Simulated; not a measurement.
# BFH3ISi: a spread of methods and bases

Aim: run BFH3ISi under a spread of inputs, and see what each costs and gives.

The runs use an electronic-structure code, Gaussian basis; the settings change from run to run.

1 further run of the same task is left out (for a known fault of the program).

**1. The geometry**

The geometry comes from an earlier relaxation with PBE0-D4 in a triple-zeta def2 set; it is a stationary point, not always the lowest conformer. I takes a core potential in def2 sets; no spin-orbit term is included.

SMILES `B[SiH](F)I`, 7 atoms, charge 0, spin multiplicity 1.

Atoms are counted from 1 here; the program's logs count them from 0.

Bond lengths: B1–Si2 1.942 Å, B1–H5 1.193 Å, B1–H6 1.192 Å, Si2–F3 1.591 Å, Si2–I4 2.514 Å, Si2–H7 1.478 Å. Angles: Si2–B1–H5 118.4°, Si2–B1–H6 119.2°, H5–B1–H6 122.3°, B1–Si2–F3 122.5°, B1–Si2–I4 70.7°, B1–Si2–H7 128.3°, F3–Si2–I4 110.8°, F3–Si2–H7 106.7°, I4–Si2–H7 107.6°.

Geometry (Å):

```
B    -0.1450    0.9307    0.5683
Si    0.5801   -0.6163   -0.3544
F     1.1354   -0.5414   -1.8438
I    -1.9297   -0.7586   -0.3433
H    -0.3081    0.8639    1.7478
H    -0.3734    1.9231   -0.0511
H     1.1018   -1.8694    0.2308
```

**2. PBEsol/def2-mTZVP**

Options: charge +1, multiplicity 2, restricted open-shell orbitals, finite nuclei, D3(BJ) dispersion.

Contents of in.yaml:

```yaml
crystal:
  periodic: [false, false, false]
  atoms:
    - {symbol: B, position_ang: [-0.145003, 0.930719, 0.568285]}
    - {symbol: Si, position_ang: [0.580112, -0.616301, -0.354379]}
    - {symbol: F, position_ang: [1.135370, -0.541412, -1.843806]}
    - {symbol: I, position_ang: [-1.929696, -0.758593, -0.343333]}
    - {symbol: H, position_ang: [-0.308075, 0.863868, 1.747810]}
    - {symbol: H, position_ang: [-0.373354, 1.923057, -0.051126]}
    - {symbol: H, position_ang: [1.101846, -1.869439, 0.230849]}
basis:
  gaussian: {orbitals: def2-mTZVP, nuclear_model: gaussian}
total_charge: 1
magnetization: {spin_polarized: false, initial_magnetization: 1}
hamiltonian: {xc: {name: PBEsol}, dispersion: d3bj}
```

Launch:

```sh
> dft run in.yaml --threads 2 --pin off --events-out ev --progress --plain --max-ram 4352MiB
```

The log of the run:

```text
Functional definition: PBEsol
  name "PBEsol"
  cite "Perdew et al., Phys. Rev. Lett. 100, 136406 (2008) doi:10.1103/PhysRevLett.100.136406"
  cite "Perdew, Burke & Ernzerhof, Phys. Rev. Lett. 77, 3865 (1996) doi:10.1103/PhysRevLett.77.3865"
  parent pbesol
  exchange = pbesol_x
  correlation = pbesol_c
976 factors; their error is unknown
mean field evaluation 1: about -19348.2181 eV, gradient 9.2e1 eV
mean field evaluation 2: about -19102.1622 eV, gradient 3.0e2 eV
mean field evaluation 4: about -19349.6013 eV, gradient 8.3e1 eV
mean field evaluation 8: about -19368.2857 eV, gradient 1.2e1 eV
mean field evaluation 16: about -19348.2192 eV, gradient 9.2e1 eV
mean field evaluation 32: about -19369.0349 eV, gradient 2.3e0 eV
mean field evaluation 64: about -19337.8663 eV, gradient 7.6e1 eV
mean field evaluation 96: about -19369.0018 eV, gradient 3.7e0 eV
mean field -19369.10868112 eV, -711.8016151778 hartree, gradient 1.4e-5 eV, S^2 0.750000; 10 other end points of the search recorded, 0 dependent functions left out
reference -19369.10872380 eV, -711.8016167462 hartree; 28, 27 occupied and 77, 78 virtual orbitals, 976 factors
Total energy: -19369.18561553 eV, -711.8044424650 hartree
```

Run time: 11 s. Hardware: 2 threads of Arm Neoverse V1, shared host.

**3. wB97/def2-TZVP**

Set apart from the defaults: charge +1, multiplicity 2, atoms shaken by 0.15 Å.

Contents of in.yaml:

```yaml
crystal:
  periodic: [false, false, false]
  atoms:
    - {symbol: B, position_ang: [-0.199968, 1.021490, 0.758318]}
    - {symbol: Si, position_ang: [0.882119, -0.595382, -0.578607]}
    - {symbol: F, position_ang: [1.215330, -0.259698, -2.010368]}
    - {symbol: I, position_ang: [-2.054668, -0.826705, -0.311140]}
    - {symbol: H, position_ang: [-0.247501, 1.035375, 1.345035]}
    - {symbol: H, position_ang: [-0.425271, 1.933618, 0.045977]}
    - {symbol: H, position_ang: [1.123764, -1.750832, 0.184638]}
basis:
  gaussian: {orbitals: def2-TZVP}
total_charge: 1
magnetization: {spin_polarized: true, initial_magnetization: 1}
hamiltonian: {xc: {name: wB97}}
output: {forces: true}
```

Same command.

The log of the run, shortened:

```text
Functional definition: wB97
  name "wB97"
  cite "Chai & Head-Gordon, J. Chem. Phys. 128, 084106 (2008) doi:10.1063/1.2834918"
  cite "Becke, J. Chem. Phys. 107, 8554 (1997) doi:10.1063/1.475007"
[...]
  # The coefficients of nought are those of the uniform gas.
[...]
      + integral(e_c_pw_opposite_spin*poly(b97_u_opposite, 1, cos1, cos2, cos3, cos4))
1076 factors; their error is unknown
368 factors; integrals over basis functions are off by at most 2.0e-4 eV
[...]
mean field -19397.97250749 eV, -712.8623412322 hartree, gradient 6.5e-6 eV, S^2 0.784269; 4 other end points of the search recorded, 0 dependent functions left out
[...]
reference -19397.97249536 eV, -712.8623407864 hartree; 28, 27 occupied and 139, 140 virtual orbitals, 1076 factors
Total energy: -19397.97249536 eV, -712.8623407864 hartree
Atom 0 at    -0.199968     1.021490     0.758318 Å, force     6.925435    -1.617920   -93.792643 eV/Å
Atom 1 at     0.882119    -0.595382    -0.578607 Å, force    -4.122436     1.578123     3.161798 eV/Å
Atom 2 at     1.215330    -0.259698    -2.010368 Å, force     0.846334     0.222688    -1.917651 eV/Å
Atom 3 at    -2.054668    -0.826705    -0.311140 Å, force     1.931899     0.496612     0.101659 eV/Å
Atom 4 at    -0.247501     1.035375     1.345035 Å, force    -6.892644     0.860660    92.330652 eV/Å
Atom 5 at    -0.425271     1.933618     0.045977 Å, force     0.236875    -0.083863     0.007054 eV/Å
Atom 6 at     1.123764    -1.750832     0.184638 Å, force     1.074537    -1.456300     0.109131 eV/Å
Dipole moment:     1.128016     0.109413     0.280728 e Å
```

It took 51 s on 2 threads of Arm Neoverse V1, shared host; peak memory 0.63 GiB.

Largest force 94.062 eV/Å, ⟨S²⟩ 0.784.

**4. r2SCAN/def2-mTZVP**

This run has atoms shaken by 0.08 Å.

Contents of in.yaml:

```yaml
crystal:
  periodic: [false, false, false]
  atoms:
    - {symbol: B, position_ang: [-0.189763, 0.889751, 0.575224]}
    - {symbol: Si, position_ang: [0.365821, -0.735332, -0.349340]}
    - {symbol: F, position_ang: [1.090012, -0.435037, -1.754945]}
    - {symbol: I, position_ang: [-1.889686, -0.830291, -0.393781]}
    - {symbol: H, position_ang: [-0.363090, 0.945536, 1.712081]}
    - {symbol: H, position_ang: [-0.320959, 1.834707, -0.198117]}
    - {symbol: H, position_ang: [1.080913, -1.721884, 0.208959]}
basis:
  gaussian: {orbitals: def2-mTZVP}
hamiltonian: {xc: {name: r2SCAN}}
output: {forces: true}
```

Same command.

The log of the run, shortened:

```text
Functional definition: r2SCAN
  name "r2SCAN"
  cite "Furness, Kaplan, Ning, Perdew & Sun, J. Phys. Chem. Lett. 11, 8208 (2020) doi:10.1021/acs.jpclett.0c02405"
  cite "Furness, Kaplan, Ning, Perdew & Sun, J. Phys. Chem. Lett. 11, 9248 (2020) doi:10.1021/acs.jpclett.0c03077"
  parent r2scan
[...]
976 factors; their error is unknown
[...]
mean field -19421.37566525 eV, -713.7223914167 hartree, gradient 4.0e-5 eV, S^2 0.000000; 0 other end points of the search recorded, 0 dependent functions left out
[...]
reference -19421.37567754 eV, -713.7223918684 hartree; 28, 28 occupied and 77, 77 virtual orbitals, 976 factors
Total energy: -19421.37567754 eV, -713.7223918684 hartree
Atom 0 at    -0.189763     0.889751     0.575224 Å, force     0.646735     0.511799    -1.456487 eV/Å
Atom 1 at     0.365821    -0.735332    -0.349340 Å, force     2.429399     3.757516    -0.830712 eV/Å
Atom 2 at     1.090012    -0.435037    -1.754945 Å, force    -0.190360    -0.317552    -0.358615 eV/Å
Atom 3 at    -1.889686    -0.830291    -0.393781 Å, force    -3.900453    -0.688268    -0.338458 eV/Å
Atom 4 at    -0.363090     0.945536     1.712081 Å, force    -0.346591     0.144317     0.992333 eV/Å
Atom 5 at    -0.320959     1.834707    -0.198117 Å, force    -0.095183    -0.430972     0.635474 eV/Å
Atom 6 at     1.080913    -1.721884     0.208959 Å, force     1.456454    -2.976840     1.356465 eV/Å
Dipole moment:    -0.208710    -0.293091     0.152369 e Å
```

It took 3.7 s on 2 threads of Arm Neoverse V1, shared host.

Largest force 4.551 eV/Å, dipole 1.88 D.

**5. PBEsol/x2c-TZVPPall**

Options: atoms shaken by 0.08 Å.

Contents of in.yaml:

```yaml
crystal:
  periodic: [false, false, false]
  atoms:
    - {symbol: B, position_ang: [-0.240223, 0.999511, 0.484611]}
    - {symbol: Si, position_ang: [0.557845, -0.640221, -0.348730]}
    - {symbol: F, position_ang: [1.341529, -0.712337, -1.916064]}
    - {symbol: I, position_ang: [-1.958065, -0.867226, -0.343852]}
    - {symbol: H, position_ang: [-0.359104, 0.852920, 1.837130]}
    - {symbol: H, position_ang: [-0.324798, 1.991562, -0.028702]}
    - {symbol: H, position_ang: [1.225906, -1.913924, 0.158127]}
basis:
  gaussian: {orbitals: x2c-TZVPPall}
hamiltonian: {xc: {name: PBEsol}}
```

Launched as before.

The log of the run:

```text
Functional definition: PBEsol
  name "PBEsol"
  cite "Perdew et al., Phys. Rev. Lett. 100, 136406 (2008) doi:10.1103/PhysRevLett.100.136406"
  cite "Perdew, Burke & Ernzerhof, Phys. Rev. Lett. 77, 3865 (1996) doi:10.1103/PhysRevLett.77.3865"
  parent pbesol
  exchange = pbesol_x
  correlation = pbesol_c
1296 factors; their error is unknown
mean field evaluation 1: about -204833.3522 eV, gradient 5.6e1 eV
mean field evaluation 2: about -204807.6483 eV, gradient 1.2e2 eV
mean field evaluation 4: about -204841.1738 eV, gradient 2.0e1 eV
mean field evaluation 8: about -204842.0506 eV, gradient 1.0e-1 eV
mean field evaluation 16: about -204842.0273 eV, gradient 3.5e-4 eV
mean field -204842.02726608 eV, -7527.8056551153 hartree, gradient 2.7e-5 eV, S^2 0.000000; 0 other end points of the search recorded, 0 dependent functions left out
reference -204842.02730422 eV, -7527.8056565171 hartree; 42, 42 occupied and 164, 164 virtual orbitals, 1296 factors
Total energy: -204842.02730422 eV, -7527.8056565171 hartree
Relativity: scalar
```

Wall time 3.5 s (2 threads of Arm Neoverse V1, shared host); peak memory 0.26 GiB.

**6. B97/ANO-RCC-VTZP**

This run has multiplicity 3, finite nuclei.

Contents of in.yaml:

```yaml
crystal:
  periodic: [false, false, false]
  atoms:
    - {symbol: B, position_ang: [-0.145003, 0.930719, 0.568285]}
    - {symbol: Si, position_ang: [0.580112, -0.616301, -0.354379]}
    - {symbol: F, position_ang: [1.135370, -0.541412, -1.843806]}
    - {symbol: I, position_ang: [-1.929696, -0.758593, -0.343333]}
    - {symbol: H, position_ang: [-0.308075, 0.863868, 1.747810]}
    - {symbol: H, position_ang: [-0.373354, 1.923057, -0.051126]}
    - {symbol: H, position_ang: [1.101846, -1.869439, 0.230849]}
basis:
  gaussian: {orbitals: ANO-RCC-VTZP, nuclear_model: gaussian}
magnetization: {spin_polarized: true, initial_magnetization: 2}
hamiltonian: {xc: {name: B97}}
output: {forces: true}
```

Same command.

The log of the run, shortened:

```text
Functional definition: B97
  name "B97"
  cite "Becke, J. Chem. Phys. 107, 8554 (1997) doi:10.1063/1.475007"
[...]
      + integral(e_c_pw_opposite_spin*poly(b97_u_opposite, cos0, cos1, cos2))
1801 factors; their error is unknown
[...]
mean field -204952.22236809 eV, -7531.8552504215 hartree, gradient 1.2e-5 eV, S^2 2.007409; 5 other end points of the search recorded, 0 dependent functions left out
[...]
reference -204952.22243619 eV, -7531.8552529242 hartree; 43, 41 occupied and 161, 163 virtual orbitals, 1801 factors
Total energy: -204952.22243619 eV, -7531.8552529242 hartree
Relativity: scalar
Atom 0 at    -0.145003     0.930719     0.568285 Å, force     0.445228     2.145067     1.165975 eV/Å
Atom 1 at     0.580112    -0.616301    -0.354379 Å, force     0.474993    -0.459698     0.179005 eV/Å
Atom 2 at     1.135370    -0.541412    -1.843806 Å, force    -0.088681     0.144739    -0.302973 eV/Å
Atom 3 at    -1.929696    -0.758593    -0.343333 Å, force    -1.890607    -1.602312    -1.077999 eV/Å
Atom 4 at    -0.308075     0.863868     1.747810 Å, force     0.618273    -0.264791     0.015680 eV/Å
Atom 5 at    -0.373354     1.923057    -0.051126 Å, force     0.435064    -0.110480    -0.181986 eV/Å
Atom 6 at     1.101846    -1.869439     0.230849 Å, force     0.005730     0.147475     0.202298 eV/Å
Dipole moment:    -0.050928    -0.304006     0.070839 e Å
```

Run time: 82 s. Hardware: 2 threads of Arm Neoverse V1, shared host; peak memory 1.2 GiB.

Largest force 2.703 eV/Å, dipole 1.52 D, ⟨S²⟩ 2.007.

**7. SPW92/ANO-RCC-VTZP**

Options: multiplicity 3.

in.yaml, as its differences from that of step 6:

```diff
@@ -11,5 +11,4 @@
 basis:
-  gaussian: {orbitals: ANO-RCC-VTZP, nuclear_model: gaussian}
+  gaussian: {orbitals: ANO-RCC-VTZP}
 magnetization: {spin_polarized: true, initial_magnetization: 2}
-hamiltonian: {xc: {name: B97}}
-output: {forces: true}
+hamiltonian: {xc: {name: SPW92}}
```

Same command.

The log of the run:

```text
Functional definition: SPW92
  name "SPW92"
  cite "Dirac, Proc. Camb. Phil. Soc. 26, 376 (1930) doi:10.1017/S0305004100016108"
  cite "Slater, Phys. Rev. 81, 385 (1951) doi:10.1103/PhysRev.81.385"
  cite "Perdew & Wang, Phys. Rev. B 45, 13244 (1992) doi:10.1103/PhysRevB.45.13244"
  exchange = slater_x
  correlation = pw_c
1605 factors; their error is unknown
mean field evaluation 1: about -204714.1411 eV, gradient 4.8e1 eV
mean field evaluation 2: about -204633.1313 eV, gradient 1.1e2 eV
mean field evaluation 4: about -204726.0096 eV, gradient 2.0e1 eV
mean field evaluation 8: about -204729.2031 eV, gradient 5.7e-1 eV
mean field evaluation 16: about -204729.1788 eV, gradient 1.8e-3 eV
mean field evaluation 32: about -204726.4863 eV, gradient 1.2e1 eV
mean field evaluation 64: about -204728.8616 eV, gradient 2.4e0 eV
mean field -204729.17883785 eV, -7523.6585518694 hartree, gradient 1.4e-5 eV, S^2 2.003235; 8 other end points of the search recorded, 0 dependent functions left out
reference -204729.17890407 eV, -7523.6585543028 hartree; 43, 41 occupied and 161, 163 virtual orbitals, 1605 factors
Total energy: -204729.17890407 eV, -7523.6585543028 hartree
Relativity: scalar
```

Run time: 18 s. Hardware: 2 threads of Arm Neoverse V1, shared host; peak memory 0.62 GiB.

⟨S²⟩ 2.003.

**8. B3LYP/ANO-RCC-VTZP**

Set apart from the defaults: charge +1, multiplicity 2, the search for lower states set to full.

in.yaml, as its differences from that of step 7:

```diff
@@ -12,3 +12,6 @@
   gaussian: {orbitals: ANO-RCC-VTZP}
-magnetization: {spin_polarized: true, initial_magnetization: 2}
-hamiltonian: {xc: {name: SPW92}}
+total_charge: 1
+magnetization: {spin_polarized: true, initial_magnetization: 1}
+hamiltonian: {xc: {name: B3LYP}}
+scf: {lower_state_search: full}
+output: {forces: true}
```

Same command.

The log of the run, shortened:

```text
Functional definition: B3LYP
  name "B3LYP"
  cite "Stephens, Devlin, Chabalowski & Frisch, J. Phys. Chem. 98, 11623 (1994) doi:10.1021/j100096a001"
  cite "Becke, Phys. Rev. A 38, 3098 (1988) doi:10.1103/PhysRevA.38.3098"
  cite "Lee, Yang & Parr, Phys. Rev. B 37, 785 (1988) doi:10.1103/PhysRevB.37.785"
  cite "Vosko, Wilk & Nusair, Can. J. Phys. 58, 1200 (1980) doi:10.1139/p80-159"
[...]
1801 factors; their error is unknown
[...]
mean field -204961.58343521 eV, -7532.1992632931 hartree, gradient 9.7e-6 eV, S^2 0.757056; 9 other end points of the search recorded, 0 dependent functions left out
[...]
reference -204961.58370977 eV, -7532.1992733827 hartree; 42, 41 occupied and 162, 163 virtual orbitals, 1801 factors
Total energy: -204961.58370977 eV, -7532.1992733827 hartree
Relativity: scalar
Atom 0 at    -0.145003     0.930719     0.568285 Å, force    -0.833823     1.818916     0.479879 eV/Å
Atom 1 at     0.580112    -0.616301    -0.354379 Å, force     1.051325    -1.731323    -1.084797 eV/Å
Atom 2 at     1.135370    -0.541412    -1.843806 Å, force    -0.290219     0.252035     0.512051 eV/Å
Atom 3 at    -1.929696    -0.758593    -0.343333 Å, force    -0.379842    -0.046516    -0.268705 eV/Å
Atom 4 at    -0.308075     0.863868     1.747810 Å, force     0.491485    -0.283621    -0.071426 eV/Å
Atom 5 at    -0.373354     1.923057    -0.051126 Å, force     0.003633    -0.235693     0.157256 eV/Å
Atom 6 at     1.101846    -1.869439     0.230849 Å, force    -0.042560     0.226201     0.275741 eV/Å
Dipole moment:     0.329600     0.064794     0.470548 e Å
```

Wall time 99 s (2 threads of Arm Neoverse V1, shared host); peak memory 1.6 GiB.

Largest force 2.298 eV/Å, ⟨S²⟩ 0.757.

**9. B3LYP/def2-mTZVPP**

Options: multiplicity 3, D4 dispersion, relativity set to scalar, the search for lower states set to full.

in.yaml, as its differences from that of step 8:

```diff
@@ -11,6 +11,5 @@
 basis:
-  gaussian: {orbitals: ANO-RCC-VTZP}
-total_charge: 1
-magnetization: {spin_polarized: true, initial_magnetization: 1}
-hamiltonian: {xc: {name: B3LYP}}
+  gaussian: {orbitals: def2-mTZVPP}
+magnetization: {spin_polarized: true, initial_magnetization: 2}
+hamiltonian: {xc: {name: B3LYP}, dispersion: d4, pseudopotentials: {relativity: scalar}}
 scf: {lower_state_search: full}
```

The command is unchanged.

The log of the run, shortened:

```text
Functional definition: B3LYP
  name "B3LYP"
  cite "Stephens, Devlin, Chabalowski & Frisch, J. Phys. Chem. 98, 11623 (1994) doi:10.1021/j100096a001"
  cite "Becke, Phys. Rev. A 38, 3098 (1988) doi:10.1103/PhysRevA.38.3098"
  cite "Lee, Yang & Parr, Phys. Rev. B 37, 785 (1988) doi:10.1103/PhysRevB.37.785"
  cite "Vosko, Wilk & Nusair, Can. J. Phys. 58, 1200 (1980) doi:10.1139/p80-159"
[...]
1113 factors; integrals over basis functions are off by at most 1.2e-3 eV
[...]
mean field -19437.66560735 eV, -714.3210357470 hartree, gradient 2.1e-5 eV, S^2 2.005859; 15 other end points of the search recorded, 0 dependent functions left out
[...]
reference -19437.66586190 eV, -714.3210451019 hartree; 29, 27 occupied and 92, 94 virtual orbitals, 1113 factors
Total energy: -19437.96622467 eV, -714.3320832298 hartree
Relativity: scalar
Atom 0 at    -0.145003     0.930719     0.568285 Å, force     0.627672     2.182945     1.146234 eV/Å
Atom 1 at     0.580112    -0.616301    -0.354379 Å, force     0.774644    -0.413984     0.229225 eV/Å
Atom 2 at     1.135370    -0.541412    -1.843806 Å, force    -0.126107     0.142185    -0.226019 eV/Å
Atom 3 at    -1.929696    -0.758593    -0.343333 Å, force    -2.268662    -1.729356    -1.135246 eV/Å
Atom 4 at    -0.308075     0.863868     1.747810 Å, force     0.613922    -0.251986    -0.049033 eV/Å
Atom 5 at    -0.373354     1.923057    -0.051126 Å, force     0.423184    -0.153756    -0.122257 eV/Å
Atom 6 at     1.101846    -1.869439     0.230849 Å, force    -0.044653     0.223951     0.157096 eV/Å
Dipole moment:    -0.055416    -0.331244     0.070637 e Å
```

It took 41 s on 2 threads of Arm Neoverse V1, shared host; peak memory 0.55 GiB.

Largest force 3.070 eV/Å, dipole 1.65 D, ⟨S²⟩ 2.006.

**10. All runs side by side**

| level | charge | multiplicity | geometry | functions | energy (eV) | time |
| --- | --- | --- | --- | --- | --- | --- |
| PBEsol/def2-mTZVP | 1 | 2 | relaxed | 105 | -19369.186 | 11 s |
| wB97/def2-TZVP | 1 | 2 | shaken | 167 | -19397.972 | 51 s |
| r2SCAN/def2-mTZVP | 0 | 1 | shaken | 105 | -19421.376 | 3.7 s |
| PBEsol/x2c-TZVPPall | 0 | 1 | shaken | 206 | -204842.027 | 3.5 s |
| B97/ANO-RCC-VTZP | 0 | 3 | relaxed | 204 | -204952.222 | 82 s |
| SPW92/ANO-RCC-VTZP | 0 | 3 | relaxed | 204 | -204729.179 | 18 s |
| B3LYP/ANO-RCC-VTZP | 1 | 2 | relaxed | 204 | -204961.584 | 99 s |
| B3LYP/def2-mTZVPP | 0 | 3 | relaxed | 121 | -19437.966 | 41 s |

**11. What came out**

```
quantity                       value
    runs                           8
quickest  PBEsol/x2c-TZVPPall, 3.5 s
 slowest    B3LYP/ANO-RCC-VTZP, 99 s
```

In words: The runs differ in state or geometry as well as level, so their energies can't be set against each other. B3LYP/ANO-RCC-VTZP took 29 times as long as PBEsol/x2c-TZVPPall. The jobs differ in tasks and options as well as level.
